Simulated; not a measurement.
# GeH₃ (doublet): correlated methods under varied settings

What do other methods and options give for GeH₃ (doublet) at this geometry, and how long do they take?

Program: an electronic-structure code, Gaussian basis. Level of theory: the settings change from run to run. These are calculated values, not measurements.

23 further runs of the same task are left out: 2 for a known fault of the program, 10 that didn't finish, 11 set aside as unsound or not needed.

### Step 1. The geometry

The geometry is a PBE0/def2-TZVP stationary point (not a proven minimum). No spin-orbit coupling is included. The filled d shell of Ge may be among the frozen orbitals whatever the setting's name suggests; the logs give the count.

4 atoms, charge 0, spin multiplicity 2.

Atoms are counted from 1 here; the program's logs count them from 0.

Bond lengths: Ge1–H2 1.539 Å, Ge1–H3 1.539 Å, Ge1–H4 1.539 Å. Angles: H2–Ge1–H3 111.2°, H2–Ge1–H4 111.2°, H3–Ge1–H4 111.2°.

As a file:

```
Ge    0.0000    0.0000   -0.0187
H     1.4650    0.0169    0.4526
H    -0.7483    1.2611    0.4484
H    -0.7191   -1.2778    0.4488
```

### Step 2. MP2 on UHF/6-31G

Contents of in.yaml:

```yaml
crystal:
  periodic: [false, false, false]
  atoms:
    - {symbol: Ge, position_ang: [0.000034, -0.000003, -0.018730]}
    - {symbol: H, position_ang: [1.465006, 0.016889, 0.452573]}
    - {symbol: H, position_ang: [-0.748285, 1.261093, 0.448403]}
    - {symbol: H, position_ang: [-0.719150, -1.277779, 0.448837]}
basis:
  gaussian: {orbitals: 6-31G}
magnetization: {spin_polarized: true, initial_magnetization: 1}
correlation: {method: mp2, electrons: all}
accuracy: high
output: {forces: true}
```

Launch:

```bash
dft run in.yaml --threads 1 --pin off --events-out ev --progress --plain --max-ram 2393MiB
```

Output:

```text
Functional definition: HF
  name "HF"
  cite "Fock, Z. Phys. 61, 126 (1930) doi:10.1007/BF01340294"
  parent pbe
  exchange = exact_x
  correlation = 0
597 factors; integrals over basis functions are off by at most 3.6e-9 eV
mean field evaluation 1: about -56509.7569 eV, gradient 5.8e0 eV
mean field evaluation 2: about -56509.7920 eV, gradient 5.9e0 eV
mean field evaluation 4: about -56510.1748 eV, gradient 1.1e0 eV
mean field evaluation 8: about -56510.1868 eV, gradient 1.7e-3 eV
mean field evaluation 16: about -56510.1868 eV, gradient 2.9e-8 eV
mean field -56510.18678998 eV, -2076.7110605513 hartree, gradient 2.9e-8 eV, S^2 0.753809; 0 other end points of the search recorded, 0 dependent functions left out
reference -56510.18678998 eV, -2076.7110605513 hartree; 18, 17 occupied and 17, 18 virtual orbitals, 597 factors
second order -7.02706247 eV of doubles, -0.00000000 eV of singles
the calculation of the forces begins
Total energy: -56517.21385244 eV, -2076.9693003339 hartree
Atom 0 at     0.000034    -0.000003    -0.018730 Å, force     0.000004    -0.000001    -0.007775 eV/Å
Atom 1 at     1.465006     0.016889     0.452573 Å, force     0.108935     0.001251     0.002790 eV/Å
Atom 2 at    -0.748285     1.261093     0.448403 Å, force    -0.055552     0.093711     0.002476 eV/Å
Atom 3 at    -0.719150    -1.277779     0.448837 Å, force    -0.053387    -0.094960     0.002509 eV/Å
Dipole moment:     0.000046    -0.000004    -0.025519 e Å
```

Run time: 5.5 s. Hardware: 1 thread of Intel Xeon at 2.50GHz, shared host.

From the report: ⟨S²⟩ of the determinant 0.754 (pure doublet: 0.75).

### Step 3. NEVPT4(SD)(7,6)/6-31G

Contents of in.yaml:

```yaml
crystal:
  periodic: [false, false, false]
  atoms:
    - {symbol: Ge, position_ang: [0.000034, -0.000003, -0.018730]}
    - {symbol: H, position_ang: [1.465006, 0.016889, 0.452573]}
    - {symbol: H, position_ang: [-0.748285, 1.261093, 0.448403]}
    - {symbol: H, position_ang: [-0.719150, -1.277779, 0.448837]}
basis:
  gaussian: {orbitals: 6-31G, fitting: {mean_field: def2-universal-jkfit}}
magnetization: {spin_polarized: false, initial_magnetization: 1}
hamiltonian: {pseudopotentials: {relativity: scalar}}
correlation: {method: fic_nevpt4_sd, electrons: outside_noble_gas, active_space: {window: {electrons: 7, orbitals: 6}, states: [{multiplicity: 2, weights: [1, 0.5, 1]}, {multiplicity: 4, weights: [1]}]}}
```

The command is unchanged.

Output (excerpt; [...] marks lines left out):

```text
Functional definition: HF
  name "HF"
  cite "Fock, Z. Phys. 61, 126 (1930) doi:10.1007/BF01340294"
  parent pbe
[...]
320 factors; integrals over basis functions are off by at most 8.2e-2 eV
[...]
mean field -56982.84497764 eV, -2094.0809285688 hartree, gradient 8.1e-7 eV, S^2 0.750000; 0 other end points of the search recorded, 0 dependent functions left out
reference -56982.84497764 eV, -2094.0809285688 hartree; 18, 17 occupied and 17, 18 virtual orbitals, 320 factors
state -56983.55276092 eV, -2094.1069391244 hartree
state -56978.07203672 eV, -2093.9055262252 hartree
state -56977.74518434 eV, -2093.8935146217 hartree
state -56983.55276092 eV, -2094.1069391244 hartree; corrected -56984.72041722 eV, -2094.1498497019 hartree
state -56978.07203672 eV, -2093.9055262252 hartree; corrected -56979.32214278 eV, -2093.9514667755 hartree
state -56977.74518434 eV, -2093.8935146217 hartree; corrected -56979.31144691 eV, -2093.9510737095 hartree
state -56974.82297560 eV, -2093.7861254312 hartree
state -56974.82297560 eV, -2093.7861254312 hartree; corrected -56976.10700076 eV, -2093.8333124854 hartree
Total energy: -56979.94283894 eV, -2093.9742769384 hartree
Relativity: scalar
```

Wall time 12 s (1 thread of Intel Xeon at 2.50GHz, shared host).

From the report: 300 determinants; active occupations (of the averaged states) 1.98, 1.73, 1.52, 1.42, 0.31, 0.04.

### Step 4. BCCD on ROHF/def2-mTZVP

Contents of in.yaml:

```yaml
crystal:
  periodic: [false, false, false]
  atoms:
    - {symbol: Ge, position_ang: [0.000034, -0.000003, -0.018730]}
    - {symbol: H, position_ang: [1.465006, 0.016889, 0.452573]}
    - {symbol: H, position_ang: [-0.748285, 1.261093, 0.448403]}
    - {symbol: H, position_ang: [-0.719150, -1.277779, 0.448837]}
basis:
  gaussian: {orbitals: def2-mTZVP}
magnetization: {spin_polarized: false, initial_magnetization: 1}
correlation: {method: bccd, electrons: outside_noble_gas}
scf: {omitted_lower_state_checks: [cluster_reference]}
```

Launched as before.

Output (excerpt; [...] marks lines left out):

```text
Functional definition: HF
  name "HF"
  cite "Fock, Z. Phys. 61, 126 (1930) doi:10.1007/BF01340294"
  parent pbe
[...]
449 factors; integrals over basis functions are off by at most 5.7e-4 eV
[...]
mean field -56519.62665638 eV, -2077.0579692431 hartree, gradient 1.2e-6 eV, S^2 0.750000; 0 other end points of the search recorded, 0 dependent functions left out
14 core orbitals not correlated: weight in the atoms' cores, before any rotation towards them, 0.999 or more for the frozen orbitals, at most 0.000 for the correlated occupied ones
reference -56519.62665638 eV, -2077.0579692431 hartree; 4, 3 occupied and 27, 28 virtual orbitals, 449 factors
second order -1.99629455 eV of doubles, -0.02384656 eV of singles
cycle   1  -2.44379672 eV  change   -4.2e-1 eV  update   5.5e-2
[...]
cycle   9  -2.63371061 eV  change    7.0e-6 eV  update   5.2e-6
Total energy: -56522.26036699 eV, -2077.1547563228 hartree
Checks for a lower state left out: cluster_reference
```

Run time: 4.9 s. Hardware: 1 thread of Intel Xeon at 2.50GHz, shared host.

From the report: correlation -2.6337 eV; largest double amplitude 0.03.

### Step 5. NEVPT2(9,5)/STO-3G

Edit in.yaml of step 4 so:

```diff
@@ -8,5 +8,5 @@
 basis:
-  gaussian: {orbitals: def2-mTZVP}
+  gaussian: {orbitals: STO-3G}
 magnetization: {spin_polarized: false, initial_magnetization: 1}
-correlation: {method: bccd, electrons: outside_noble_gas}
-scf: {omitted_lower_state_checks: [cluster_reference]}
+correlation: {method: sc_nevpt2, electrons: valence, active_space: {window: {electrons: 9, orbitals: 5}, states: [{multiplicity: 2, weights: [1, 1]}]}}
+scf: {lower_state_search: off}
```

Same command.

Output (excerpt; [...] marks lines left out):

```text
Functional definition: HF
  name "HF"
  cite "Fock, Z. Phys. 61, 126 (1930) doi:10.1007/BF01340294"
  parent pbe
[...]
251 factors; integrals over basis functions are off by at most 3.4e-8 eV
[...]
mean field -55876.91275913 eV, -2053.4386691664 hartree, gradient 1.9e-6 eV, S^2 0.750000; 0 other end points of the search recorded, 0 dependent functions left out
reference -55876.91275913 eV, -2053.4386691664 hartree; 18, 17 occupied and 3, 4 virtual orbitals, 251 factors
state -55876.83513961 eV, -2053.4358167014 hartree
state -55869.76268411 eV, -2053.1759087558 hartree
state -55876.83513961 eV, -2053.4358167014 hartree; corrected -55877.72825245 eV, -2053.4686379931 hartree
state -55869.76268411 eV, -2053.1759087558 hartree; corrected -55871.07988469 eV, -2053.2243149841 hartree
WARN: 3 active orbitals are nearly empty or full. The corrections depend on them more than the energy does, and are more stable in an active space without them
Total energy: -55874.40406857 eV, -2053.3464764886 hartree
Checks for a lower state left out: stability, starts, cluster_reference, orbital_swaps, neighbouring_geometries, increment
```

Wall time 1.1 s (1 thread of Intel Xeon at 2.50GHz, shared host).

From the report: 4 determinants; active occupations (of the averaged states) 2.00, 2.00, 2.00, 1.50, 1.50. The report marks this result as in doubt.

### Step 6. BCCD(T) on UHF/def2-SVP

Contents of in.yaml:

```yaml
crystal:
  periodic: [false, false, false]
  atoms:
    - {symbol: Ge, position_ang: [0.000034, -0.000003, -0.018730]}
    - {symbol: H, position_ang: [1.465006, 0.016889, 0.452573]}
    - {symbol: H, position_ang: [-0.748285, 1.261093, 0.448403]}
    - {symbol: H, position_ang: [-0.719150, -1.277779, 0.448837]}
basis:
  gaussian: {orbitals: def2-SVP}
magnetization: {spin_polarized: true, initial_magnetization: 1}
correlation: {method: bccd_t, electrons: valence}
accuracy: high
```

Launched as before.

Output (excerpt; [...] marks lines left out):

```text
Functional definition: HF
  name "HF"
  cite "Fock, Z. Phys. 61, 126 (1930) doi:10.1007/BF01340294"
  parent pbe
[...]
900 factors; integrals over basis functions are off by at most 4.3e-9 eV
[...]
mean field -56512.71074909 eV, -2076.8038143377 hartree, gradient 5.4e-8 eV, S^2 0.754076; 0 other end points of the search recorded, 0 dependent functions left out
9 core orbitals not correlated: weight in the atoms' cores, before any rotation towards them, 1.000 or more for the frozen orbitals, at most 0.000 for the correlated occupied ones
reference -56512.71074909 eV, -2076.8038143377 hartree; 9, 8 occupied and 29, 30 virtual orbitals, 900 factors
second order -6.14788676 eV of doubles, -0.00000000 eV of singles
cycle   1  -6.19002967 eV  change   -4.2e-2 eV  update   6.5e-2
[...]
cycle  20  -6.49453755 eV  change   -1.6e-9 eV  update   1.7e-9
perturbative correction -0.18865552 eV, -0.0069329627 hartree
Total energy: -56519.39394216 eV, -2077.0494171532 hartree
```

It took 15 s on 1 thread of Intel Xeon at 2.50GHz, shared host.

From the report: ⟨S²⟩ of the determinant 0.754 (pure doublet: 0.75); correlation -6.6832 eV; largest double amplitude 0.04.

### Step 7. CCSDT(Q) on ROHF/cc-pVDZ

Edit in.yaml of step 6 so:

```diff
@@ -8,5 +8,5 @@
 basis:
-  gaussian: {orbitals: def2-SVP}
-magnetization: {spin_polarized: true, initial_magnetization: 1}
-correlation: {method: bccd_t, electrons: valence}
-accuracy: high
+  gaussian: {orbitals: cc-pVDZ}
+magnetization: {spin_polarized: false, initial_magnetization: 1}
+correlation: {method: ccsdt_q, electrons: outside_noble_gas}
+scf: {lower_state_search: off}
```

Same command.

Output:

```text
Functional definition: HF
  name "HF"
  cite "Fock, Z. Phys. 61, 126 (1930) doi:10.1007/BF01340294"
  parent pbe
  exchange = exact_x
  correlation = 0
these checks for a lower state are left out or cut short: stability, starts, cluster_reference, orbital_swaps, neighbouring_geometries, increment
822 factors; integrals over basis functions are off by at most 1.4e-7 eV
mean field evaluation 1: about -56518.4424 eV, gradient 8.1e0 eV
mean field evaluation 2: about -56518.4444 eV, gradient 8.1e0 eV
mean field evaluation 4: about -56518.9415 eV, gradient 5.7e-1 eV
mean field evaluation 8: about -56518.9433 eV, gradient 6.0e-6 eV
mean field -56518.94325987 eV, -2077.0328548846 hartree, gradient 1.4e-6 eV, S^2 0.750000; 0 other end points of the search recorded, 0 dependent functions left out
14 core orbitals not correlated: weight in the atoms' cores, before any rotation towards them, 0.999 or more for the frozen orbitals, at most 0.000 for the correlated occupied ones
reference -56518.94325987 eV, -2077.0328548846 hartree; 4, 3 occupied and 24, 25 virtual orbitals, 822 factors
second order -2.48130237 eV of doubles, -0.02529726 eV of singles
cycle   1  -3.01203149 eV  change   -5.1e-1 eV  update   5.6e-2
cycle   2  -3.25986372 eV  change   -2.5e-1 eV  update   2.3e-2
cycle   3  -3.27387722 eV  change   -1.4e-2 eV  update   6.4e-3
cycle   4  -3.27734691 eV  change   -3.5e-3 eV  update   2.6e-3
cycle   5  -3.27593687 eV  change    1.4e-3 eV  update   8.8e-4
cycle   6  -3.27589800 eV  change    3.9e-5 eV  update   3.5e-4
cycle   7  -3.27618961 eV  change   -2.9e-4 eV  update   1.3e-4
cycle   8  -3.27617413 eV  change    1.5e-5 eV  update   3.9e-5
cycle   9  -3.27615465 eV  change    1.9e-5 eV  update   1.4e-5
cycle  10  -3.27615947 eV  change   -4.8e-6 eV  update   5.5e-6
cycle  11  -3.27615981 eV  change   -3.5e-7 eV  update   1.8e-6
cycle  12  -3.27615971 eV  change    1.1e-7 eV  update   6.0e-7
perturbative correction -0.00115542 eV, -0.0000424608 hartree
Total energy: -56522.22057500 eV, -2077.1532939940 hartree
Checks for a lower state left out: stability, starts, cluster_reference, orbital_swaps, neighbouring_geometries, increment
```

Run time: 14 s. Hardware: 1 thread of Intel Xeon at 2.50GHz, shared host.

From the report: correlation -3.2773 eV; T1 0.015; largest double amplitude 0.04.

### Step 8. MRCISD+Q(7,5)/cc-pVDZ

Edit in.yaml of step 7 so:

```diff
@@ -8,5 +8,5 @@
 basis:
-  gaussian: {orbitals: cc-pVDZ}
+  gaussian: {orbitals: cc-pVDZ, fitting: {mean_field: def2-universal-jkfit}}
 magnetization: {spin_polarized: false, initial_magnetization: 1}
-correlation: {method: ccsdt_q, electrons: outside_noble_gas}
-scf: {lower_state_search: off}
+correlation: {method: fic_mrcisd_q, electrons: outside_noble_gas, active_space: {window: {electrons: 7, orbitals: 5}}}
+accuracy: high
```

The command is unchanged.

Output (excerpt; [...] marks lines left out):

```text
Functional definition: HF
  name "HF"
  cite "Fock, Z. Phys. 61, 126 (1930) doi:10.1007/BF01340294"
  parent pbe
[...]
320 factors; integrals over basis functions are off by at most 3.8e-1 eV
[...]
mean field -56518.94250233 eV, -2077.0328270453 hartree, gradient 1.1e-8 eV, S^2 0.750000; 0 other end points of the search recorded, 0 dependent functions left out
reference -56518.94250233 eV, -2077.0328270453 hartree; 18, 17 occupied and 24, 25 virtual orbitals, 320 factors
state -56519.34356331 eV, -2077.0475657647 hartree
contracted CI cycle   1: correlation 0.00000000 eV, 0.0000000000 hartree, residual 1.23e1 eV
contracted CI cycle   2: correlation -2.61938066 eV, -0.0962604637 hartree, residual 2.21e0 eV
contracted CI cycle   3: correlation -2.71518088 eV, -0.0997810567 hartree, residual 6.25e-1 eV
contracted CI cycle   4: correlation -2.72256495 eV, -0.1000524164 hartree, residual 1.71e-1 eV
[...]
contracted CI cycle   9: correlation -2.72313606 eV, -0.1000734044 hartree, residual 2.10e-4 eV
contracted CI cycle  10: correlation -2.72313606 eV, -0.1000734044 hartree, residual 6.28e-5 eV
contracted CI cycle  11: correlation -2.72313606 eV, -0.1000734044 hartree, residual 1.80e-5 eV
contracted CI cycle  12: correlation -2.72313606 eV, -0.1000734044 hartree, residual 5.56e-6 eV
contracted CI cycle  13: correlation -2.72313606 eV, -0.1000734044 hartree, residual 1.56e-6 eV
state -56519.34356303 eV, -2077.0475657544 hartree; corrected -56522.22962544 eV, -2077.1536265918 hartree
state -56519.34356303 eV, -2077.0475657544 hartree; corrected -56522.22962544 eV, -2077.1536265918 hartree
the orbitals are reached from a further start. From the first start the search ends at -56519.34355722 eV, -2077.0475655409 hartree
WARN: the results are in doubt because another end's mean lies 0.000 eV lower, and its corrected mean 0.000 eV higher
Total energy: -56522.22962544 eV, -2077.1536265918 hartree
In doubt: another end's mean lies 0.000 eV lower, and its corrected mean 0.000 eV higher
```

Run time: 8.1 s. Hardware: 1 thread of Intel Xeon at 2.50GHz, shared host.

From the report: 28 determinants; active occupations 2.00, 2.00, 1.98, 1.00, 0.02. The program marks this result as in doubt; its last lines say why.

### Step 9. NEVPT2(5,6)/cc-pVDZ

Contents of in.yaml:

```yaml
crystal:
  periodic: [false, false, false]
  atoms:
    - {symbol: Ge, position_ang: [0.000034, -0.000003, -0.018730]}
    - {symbol: H, position_ang: [1.465006, 0.016889, 0.452573]}
    - {symbol: H, position_ang: [-0.748285, 1.261093, 0.448403]}
    - {symbol: H, position_ang: [-0.719150, -1.277779, 0.448837]}
basis:
  gaussian: {orbitals: cc-pVDZ}
magnetization: {spin_polarized: false, initial_magnetization: 1}
correlation: {method: sc_nevpt2, electrons: outside_noble_gas, active_space: {window: {electrons: 5, orbitals: 6}}}
output: {forces: true}
```

The command is unchanged.

Output (excerpt; [...] marks lines left out):

```text
Functional definition: HF
  name "HF"
  cite "Fock, Z. Phys. 61, 126 (1930) doi:10.1007/BF01340294"
  parent pbe
[...]
455 factors; integrals over basis functions are off by at most 1.0e-3 eV
[...]
mean field -56518.94316432 eV, -2077.0328513731 hartree, gradient 1.2e-6 eV, S^2 0.750000; 0 other end points of the search recorded, 0 dependent functions left out
reference -56518.94316432 eV, -2077.0328513731 hartree; 18, 17 occupied and 24, 25 virtual orbitals, 455 factors
state -56519.89168256 eV, -2077.0677087755 hartree
state -56519.89168256 eV, -2077.0677087755 hartree; corrected -56521.53347658 eV, -2077.1280435929 hartree
[...]
WARN: the results are in doubt because the forces break the atoms' symmetry
Total energy: -56521.53347658 eV, -2077.1280435929 hartree
Atom 0 at     0.000034    -0.000003    -0.018730 Å, force     0.260920    -0.078432    -0.210454 eV/Å
Atom 1 at     1.465006     0.016889     0.452573 Å, force    -0.042611     0.012696     0.014897 eV/Å
Atom 2 at    -0.748285     1.261093     0.448403 Å, force    -0.123842     0.257793     0.112741 eV/Å
Atom 3 at    -0.719150    -1.277779     0.448837 Å, force    -0.094467    -0.192056     0.082816 eV/Å
Dipole moment:    -0.004671    -0.012042    -0.022710 e Å
In doubt: the forces break the atoms' symmetry
```

Wall time 17 s (1 thread of Intel Xeon at 2.50GHz, shared host).

From the report: 300 determinants; active occupations 1.98, 1.97, 1.00, 0.03, 0.02, 0.01. The program marks this result as in doubt; its last lines say why.

### Step 10. CASCI(5,4)/def2-mTZVP

Edit in.yaml of step 9 so:

```diff
@@ -8,5 +8,4 @@
 basis:
-  gaussian: {orbitals: cc-pVDZ}
+  gaussian: {orbitals: def2-mTZVP}
 magnetization: {spin_polarized: false, initial_magnetization: 1}
-correlation: {method: sc_nevpt2, electrons: outside_noble_gas, active_space: {window: {electrons: 5, orbitals: 6}}}
-output: {forces: true}
+correlation: {active_space: {window: {electrons: 5, orbitals: 4}, fixed_orbitals: true, states: [{multiplicity: 2, weights: [1, 1]}], root: 0}}
```

Same command.

Output:

```text
Functional definition: HF
  name "HF"
  cite "Fock, Z. Phys. 61, 126 (1930) doi:10.1007/BF01340294"
  parent pbe
  exchange = exact_x
  correlation = 0
716 factors; integrals over basis functions are off by at most 2.2e-7 eV
mean field evaluation 1: about -56519.0964 eV, gradient 9.0e0 eV
mean field evaluation 2: about -56519.0965 eV, gradient 9.0e0 eV
mean field evaluation 4: about -56519.6175 eV, gradient 1.9e0 eV
mean field evaluation 8: about -56519.6268 eV, gradient 2.1e-3 eV
mean field -56519.62675156 eV, -2077.0579727409 hartree, gradient 1.0e-6 eV, S^2 0.750000; 0 other end points of the search recorded, 0 dependent functions left out
reference -56519.62675156 eV, -2077.0579727409 hartree; 18, 17 occupied and 27, 28 virtual orbitals, 716 factors
state -56519.65545319 eV, -2077.0590275063 hartree
state -56512.92467725 eV, -2076.8116760528 hartree
Total energy: -56519.65545319 eV, -2077.0590275063 hartree
```

Run time: 2.4 s. Hardware: 1 thread of Intel Xeon at 2.50GHz, shared host.

From the report: 12 determinants; active occupations (of the averaged states) 2.00, 1.50, 1.50, 0.01.

### Step 11. The runs in one table

Where basis and cores are those of an earlier UCCSDT(Q)/cc-pVDZ run (-56522.2245 eV), and the state is the same kind, the miss against it is given. † marks a result that the program doubts.

```
                                                         level         correlated  functions  energy (eV)  from UCCSDT(Q) (meV)   time
                                              MP2 on UHF/6-31G                all         35  -56517.2139                        5.5 s
NEVPT4(SD)(7,6)/6-31G (mean of several states, relativity set)  outside noble gas         35  -56979.9428                         12 s
                                       BCCD on ROHF/def2-mTZVP  outside noble gas         45  -56522.2604                        4.9 s
                 NEVPT2(9,5)/STO-3G (mean of several states) †            valence         21  -55874.4041                        1.1 s
                                       BCCD(T) on UHF/def2-SVP            valence         47  -56519.3939                         15 s
                                      CCSDT(Q) on ROHF/cc-pVDZ  outside noble gas         42  -56522.2206                   3.9   14 s
                                       MRCISD+Q(7,5)/cc-pVDZ †  outside noble gas         42  -56522.2296                  -5.1  8.1 s
                                         NEVPT2(5,6)/cc-pVDZ †  outside noble gas         42  -56521.5335                 691.0   17 s
             CASCI(5,4)/def2-mTZVP (lowest root of an average)                            45  -56519.6555                        2.4 s
```

### Step 12. Outcome

| quantity | value |
| --- | --- |
| runs | 9 |
| quickest | NEVPT2(9,5)/STO-3G (mean of several states) †, 1.1 s |
| slowest | NEVPT2(5,6)/cc-pVDZ †, 17 s |

What this shows: Total energies in different bases, with other cores or another treatment of relativity can't be set against each other. NEVPT2(5,6)/cc-pVDZ † took 15 times as long as NEVPT2(9,5)/STO-3G (mean of several states) †; the jobs differ in more than the method. Among the correlated runs with a miss given, it spans -5 to +691 meV.
